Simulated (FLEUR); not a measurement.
## GaGe: equation of state with LDA

Crystal: GaGe.

```
Ge Ga
1.0
     0.00000    2.89784    2.89784
     2.89784    0.00000    2.89784
     2.89784    2.89784    0.00000
Ge Ga
1 1
Cartesian
  0.0000 0.0000 0.0000
  1.4489 1.4489 1.4489
```

The cell comes from a database or a generator and needn't be the stable form of this composition.

| Item | Value |
| --- | --- |
| Program | FLEUR MaX-R8.1 (later development tree) |
| Task | equation of state |
| Functional | LDA |
| Potentials or basis | all-electron |
| Basis | FLAPW |
| Kmax | 4.6 1/bohr |
| k mesh | 8 × 8 × 8 |
| Occupations | fermi-dirac, width 0.05 eV |
| Spin | no spin polarisation |

| Item | Value |
| --- | --- |
| Equilibrium volume | 22.43 Å³/atom (rough: see the caveat) |
| Bulk modulus | 63 GPa (rough) |

Energy against volume, from the lowest point:
```tsv
volume (Å³/atom)	energy (meV/atom)
22.875	0.00
23.361	5.29
24.335	25.14
25.308	54.85
25.795	72.64
```

Caveat: the minimum lies near or beyond the end of the volumes run.
